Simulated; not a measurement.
# BaTiO3: response to strain, part 2 of 2

Aim: deform BaTiO3 (equal xx and yy strain of +1 %) and compute stress, forces and field gradients with LAPW, PAW and all-electron datasets made for the crystal.

DFT PBEsol; a database cell (COD). «Crystal datasets» are all-electron PAW datasets made for this crystal.

### 5 All-electron PAW on datasets made for the crystal

input.yaml

```yaml
crystal:
  lattice:
    - [4.023941, 0.0, 0.0]
    - [0.0, 2.8654205, 2.8458]
    - [0.0, -2.8654205, 2.8458]
  atoms:
    - { symbol: Ba, position: [0.0, 0.0, 0.0] }
    - { symbol: Ti, position: [0.5, 0.5079, 0.5079] }
    - { symbol: O, position: [0.0, 0.4921, 0.4921] }
    - { symbol: O, position: [0.5, 0.50251, 0.99371] }
    - { symbol: O, position: [0.5, 0.99371, 0.50251] }
kpoints:
  mp_grid: { grid: [8, 8, 8] }
scf:
  occupations: { method: fermi_dirac, width: 0.05 }
hamiltonian:
  xc: pbesol
  pseudopotentials: { kind: all_electron, datasets: crystal }
output:
  forces: true
  stress: true
  eigenvalues: true
  efg: { contact_densities: true }
```

Command:

```
$ dft run input.yaml --threads 2 --pin off --max-ram 8192MiB --backend cpu --events-out ev --progress --plain --runs-dir out
```

Output:

```text
hamiltonian.pseudopotentials.datasets: crystal makes datasets for this crystal and solves the spheres of its atoms anew in each pass: cutoff 560.0 eV, the density's 2240.0 eV; for an error of 0.50 meV an atom under PBE, 2.5 meV for the cell; an energy difference from a run of another recipe may be off by several times the error for the cell, under r2SCAN by more, where some 0.1 meV an atom stays at smaller errors; O in spheres of 0.900 Å, 6 of its electrons in bands; Ti in spheres of 1.058 Å, 12 of its electrons in bands; Ba in spheres of 1.376 Å, 10 of its electrons in bands
Ba: output.efg is read without spin–orbit coupling, which moves field gradients at and beside such atoms by some per cent and up to a factor of two; PAW files take it under magnetization.noncollinear and magnetization.spin_orbit
Engine: dft
Pseudopotentials: kind: all_electron
Pseudopotential: Ba, paw, valence charge 10, recommended cutoff 560 eV (normal), Koelling and Harmon's equation, gaussian nucleus
Pseudopotential: Ti, paw, valence charge 12, recommended cutoff 560 eV (normal), Koelling and Harmon's equation, gaussian nucleus
Pseudopotential: O, paw, valence charge 6, recommended cutoff 560 eV (normal), Koelling and Harmon's equation, gaussian nucleus
Functional definition: PBEsol
  exchange = pbesol_x
  correlation = pbesol_c
Crystal: 5 atoms, lattice volume = 65.626 Å³
Basis set: ecut = 560 eV, 1939 PW (Γ), exchange–correlation on 64×64×64 points (8 copies of the dense FFT grid, shifted against one another)
Bands: 25, of which v1, the nominal top of the filled ones, is band 20 counted from 1 (19 counted from 0)
Symmetry: 4 space group operations
Space group: Amm2 (ITA 38), of the structure as read, at distance tolerance 4.0e-5 Å
k-points: 105 of 512 (time reversal used)
Non-local potential: Ba, projectors of the file, l = 0: 2, l = 1: 2, l = 2: 2, l = 3: 2
Non-local potential: Ti, projectors of the file, l = 0: 2, l = 1: 2, l = 2: 2
Non-local potential: O, projectors of the file, l = 0: 1, l = 1: 2
PAW form: soft (Blöchl's): semilocal exchange-correlation on the pseudo side does not see the compensation charge
PAW one-centre angular grid: Ba, 194 points (default); XC on its mesh's 1851 points in the sphere
PAW one-centre angular grid: Ti, 590 points (default); XC on its mesh's 1865 points in the sphere
PAW one-centre angular grid: O, 110 points (default); XC on its mesh's 1909 points in the sphere
Initial density: superposition of atomic densities (neutral atoms: chi_scale 0, normalization atom)
Initial wavefunctions: pseudopotential atomic-orbital guess
Functional: x = pbesol(κ = 0.804, μ = 0.12345679012345678), c = pbesol(β = 0.046)
iter 1 solved again at ethr=6.20e-2 eV; its pass at ethr=1.00e-1 eV (dr2=2.48e1 eV) is discarded
SCF iter   1: F=—  HF=-250632.458557 eV  |F-HF|=—  |Δ(HF+E_count)|=         —  Δρ=1.87e-1  dr2=2.48e1  ethr=6.20e-2  ⟨swp⟩=2.5  Hψ=13177  notcnv=0
preconditioner: auto → Resta (q_TF=auto, 2.512 Å⁻¹)  ε∞=3.5  [insulator: Δε(μ)=5.882 eV  Ē_g=17.838 eV  σ=0.050 eV  W_gap=1.00  n_scr=18 (ndim 8)  ℏωp=28.3 eV  f_vac=0.000  D(μ)=0.00/eV (n_scr^D=0)  ε∞_Penn≈3.5]
SCF iter   2: F=—  HF=-250627.464609 eV  |F-HF|=—  |Δ(HF+E_count)|=    4.99e0  Δρ=1.01e-1  dr2=4.62e0  ethr=6.20e-2  ⟨swp⟩=4.4  Hψ=7085  notcnv=0  defer=10
SCF iter   3: F=—  HF=-250626.828658 eV  |F-HF|=—  |Δ(HF+E_count)|=   6.36e-1  Δρ=3.15e-2  dr2=7.12e-1  ethr=1.16e-2  ⟨swp⟩=3.2  Hψ=6262  notcnv=0  defer=27
SCF iter   4: F=—  HF=-250626.847213 eV  |F-HF|=—  |Δ(HF+E_count)|=   1.86e-2  Δρ=3.56e-2  dr2=1.00e0  ethr=1.78e-3  ⟨swp⟩=4.4  Hψ=7178  notcnv=0  defer=8
SCF iter   5: F=—  HF=-250626.743759 eV  |F-HF|=—  |Δ(HF+E_count)|=   1.03e-1  Δρ=1.99e-2  dr2=3.22e-1  ethr=1.78e-3  ⟨swp⟩=2.1  Hψ=5271  notcnv=0  defer=13
iter 6 solved again at ethr=9.77e-6 eV; its pass at ethr=8.04e-4 eV (dr2=3.91e-3 eV) is discarded
SCF iter   6: F=—  HF=-250626.696700 eV  |F-HF|=—  |Δ(HF+E_count)|=   4.71e-2  Δρ=2.15e-3  dr2=3.63e-3  ethr=9.77e-6  ⟨swp⟩=4.1  Hψ=13036  notcnv=0  defer=11
SCF iter   7: F=—  HF=-250626.696257 eV  |F-HF|=—  |Δ(HF+E_count)|=   4.44e-4  Δρ=1.17e-3  dr2=7.19e-4  ethr=9.07e-6  ⟨swp⟩=3.5  Hψ=5611  notcnv=0  defer=19
SCF iter   8: F=—  HF=-250626.696148 eV  |F-HF|=—  |Δ(HF+E_count)|=   1.08e-4  Δρ=3.63e-4  dr2=5.87e-5  ethr=1.80e-6  ⟨swp⟩=3.1  Hψ=6676  notcnv=0  defer=3
SCF iter   9: F=—  HF=-250626.696167 eV  |F-HF|=—  |Δ(HF+E_count)|=   1.92e-5  Δρ=1.21e-4  dr2=9.07e-6  ethr=1.47e-7  ⟨swp⟩=2.9  Hψ=4999  notcnv=0  defer=2
SCF iter  10: F=—  HF=-250626.696171 eV  |F-HF|=—  |Δ(HF+E_count)|=   3.18e-6  Δρ=2.75e-5  dr2=5.40e-7  ethr=2.27e-8  ⟨swp⟩=3.3  Hψ=5660  notcnv=0  defer=2
SCF iter  11: F=—  HF=-250626.696171 eV  |F-HF|=—  |Δ(HF+E_count)|=   1.82e-7  Δρ=1.67e-5  dr2=2.78e-7  ethr=1.35e-9  ⟨swp⟩=3.9  Hψ=5720  notcnv=0
SCF iter  12: F=-250626.696171 eV  HF=-250626.696171 eV  |F-HF|=1.92e-8  |Δ(HF+E_count)|=   3.45e-8  Δρ=5.42e-6  dr2=2.20e-8  ethr=6.95e-10  ⟨swp⟩=2.1  Hψ=4742  notcnv=0
SCF 1 converged in 12 iterations: F = -250626.696170 eV  dr2 = 2.20e-8
  Residual-converged pass: ⟨swp⟩=4.4  Hψ=8719  notcnv=0  max |occ|·‖R‖ = 6.7e-6 eV (tolerance 6.7e-6 eV)  dr2=2.06e-8  dr2_onsite=5.02e-9  max |Δocc| = 1.4e-11
SCF converged after 12 iterations
Free energy (F): -250626.696170 eV
Harris-Foulkes:  -250626.696170 eV  (|F-HF|=1.92e-8)
Internal energy: -250626.696170 eV  (E = F + TS)
E sigma→0 (E₀):  -250626.696170 eV
Past the cutoff: the bands carry plane waves up to 1.75 times it, of which those up to 1.5 times it add -0.000098 eV an atom, each by itself; the spheres take 0.000084 eV an atom off the energy for waves past 1.75 times it
By the cutoff:   a pressure is off by up to 0.005 GPa (1.2 times the spheres' own share and the shells' term, over an atom's volume, and 0.004 GPa: a bound that held against runs at twice the plane waves)
Past the cutoffs: a stress includes 0.0011 GPa for waves and charges beyond them, in addition to the slope of what the spheres take
In the spheres:  the bands' charges fall short by 2.4e-6 e at most (sound up to 1e-3)
Fermi energy:    12.660711 eV
--- Per-component energies (eV) ---
  The terms above E_closure are by the made datasets' own strengths, without shells solved beside the bands.
--- Forces (eV/Å), atoms counted from 1 ---
  atom   1  Ba     0.00000000     0.00000000     0.08356109
  atom   2  Ti     0.00000000     0.00000000     0.26893418
  atom   3  O      0.00000000     0.00000000     0.10800255
  atom   4  O      0.00000000     0.08354820    -0.23023930
  atom   5  O      0.00000000    -0.08354820    -0.23023930
  max |Σ_I F_I| component: 1.92e-5 eV/Å
--- Stress (GPa, compression-positive) ---
       -7.312552       0.000000       0.000000
        0.000000      -8.182563      -0.000000
        0.000000      -0.000000      -6.580894
  P = ⅓ Tr σ = -7.3587 GPa (-73.587 kbar)
--- PAW observables at the nuclei: V_zz in 10²¹ V/m², potentials from the cell's mean, atoms counted from 1 ---
  atom   1  Ba V_zz =    -0.547883   η = 0.4777   by run symmetry: allowed
            electrostatic potential = -9625.125871 V   contact ρ = 2062250.276708 e/Å³
  atom   2  Ti V_zz =    +0.256484   η = 0.2668   by run symmetry: allowed
            electrostatic potential = -2527.779158 V   contact ρ = 56691.232043 e/Å³
  atom   3  O  V_zz =    +2.537848   η = 0.0199   by run symmetry: allowed
            electrostatic potential = -626.302363 V   contact ρ = 2144.454656 e/Å³
  atom   4  O  V_zz =    +2.381769   η = 0.0057   by run symmetry: allowed
            electrostatic potential = -626.292505 V   contact ρ = 2144.497406 e/Å³
  atom   5  O  V_zz =    +2.381769   η = 0.0057   by run symmetry: allowed
            electrostatic potential = -626.292505 V   contact ρ = 2144.497406 e/Å³
--- Band table (eV; the first three rows and the last of 105) ---
  k-point 0: bands = ["-44.6007", "-20.9335", "-20.9277", "-20.9239", "-12.9094", "-4.9720", "-4.2874", "-4.2810", "1.8908", "1.9095", "1.9114", "9.4245", "9.4504", "9.4723", "10.6149", "10.6241", "10.6371", "11.5199", "11.5629", "11.5860", "13.5240", "13.5433"]
  k-point 1: bands = ["-44.6006", "-20.9386", "-20.9293", "-20.9236", "-12.8938", "-4.9771", "-4.2853", "-4.2696", "1.9216", "1.9323", "1.9619", "9.1979", "9.4113", "9.4115", "10.4121", "10.4585", "10.5491", "11.1938", "11.4218", "11.4792", "13.5702", "13.8320"]
  k-point 2: bands = ["-44.6003", "-20.9547", "-20.9294", "-20.9230", "-12.8556", "-5.0316", "-4.2688", "-4.2028", "1.9792", "1.9885", "2.1000", "8.6142", "9.2812", "9.2833", "10.0907", "10.1643", "10.2970", "10.5280", "11.2314", "11.2765", "13.6138", "14.4379"]
  k-point 104: bands = ["-44.5981", "-20.9751", "-20.9701", "-20.9678", "-12.6661", "-4.0846", "-4.0678", "-4.0643", "1.2026", "1.2175", "1.2230", "7.2949", "8.0075", "8.0141", "9.3504", "9.3838", "9.4011", "11.7221", "11.7325", "11.7512", "15.8271", "15.8498"]
```

Run time: 49 s. Hardware: 2 threads of Intel Xeon Platinum 8488C (Sapphire Rapids), shared host; peak memory 1.9 GiB.

Result: pressure -7.36 GPa; gap on the k mesh 1.77 eV; largest force 0.269 eV/Å; Vzz Ba1 -0.55 (η = 0.48), Ti2 0.26 (η = 0.27), O3 2.54 (η = 0.02), O4 2.38 (η = 0.01) (10²¹ V/m²).

### 6 Side by side

Stress (GPa, compression positive):

| method | xx | yy | zz | yz | xz | xy |
| --- | --- | --- | --- | --- | --- | --- |
| LAPW | -7.31 | -8.18 | -6.58 | 0.00 | 0.00 | 0.00 |
| PAW | -7.33 | -8.20 | -6.59 | 0.00 | 0.00 | 0.00 |
| crystal datasets | -7.31 | -8.18 | -6.58 | 0.00 | 0.00 | 0.00 |

Forces (eV/Å):

| atom | LAPW x | LAPW y | LAPW z | PAW x | PAW y | PAW z | crystal datasets x | crystal datasets y | crystal datasets z |
| --- | --- | --- | --- | --- | --- | --- | --- | --- | --- |
| Ba1 | 0.000 | 0.000 | 0.084 | 0.000 | 0.000 | 0.084 | 0.000 | 0.000 | 0.084 |
| Ti2 | 0.000 | 0.000 | 0.269 | 0.000 | 0.000 | 0.265 | 0.000 | 0.000 | 0.269 |
| O3 | 0.000 | 0.000 | 0.108 | 0.000 | 0.000 | 0.108 | 0.000 | 0.000 | 0.108 |
| O4 | 0.000 | 0.084 | -0.230 | 0.000 | 0.082 | -0.229 | 0.000 | 0.084 | -0.230 |
| O5 | 0.000 | -0.084 | -0.230 | 0.000 | -0.082 | -0.229 | 0.000 | -0.084 | -0.230 |

| method | pressure (GPa) | gap on the k mesh (eV) | largest force (eV/Å) | Vzz Ba1 (10²¹ V/m²) | Vzz Ti2 (10²¹ V/m²) | Vzz O3 (10²¹ V/m²) | SCF cycles, all passes |
| --- | --- | --- | --- | --- | --- | --- | --- |
| LAPW | -7.36 | 1.77 | 0.269 | – | – | – | 14 |
| PAW | -7.37 | 1.78 | 0.265 | -0.54 | 0.26 | 2.63 | 6 |
| crystal datasets | -7.36 | 1.77 | 0.269 | -0.55 | 0.26 | 2.54 | 12 |

### 7 What came out

What follows sums up all 2 parts.

| quantity | value |
| --- | --- |
| pressure | LAPW -7.36, PAW -7.37, crystal datasets -7.36 GPa |
| largest shear or deviatoric stress (LAPW) | 0.82 GPa |

In words: The largest part of the stress beyond the pressure is 0.82 GPa in size, in the yy component; the atoms are carried along and not relaxed. No run of the undeformed cell stands beside it, so the pressure holds what the given cell had before the change. PAW: stress within 0.02 GPa of LAPW, forces within 4 meV/Å. Crystal datasets: stress within 0.01 GPa of LAPW, forces within 1 meV/Å. Spin-orbit coupling is left out, though the cell holds Ba; in elements this heavy it can shift bands and gaps by tenths of an eV.
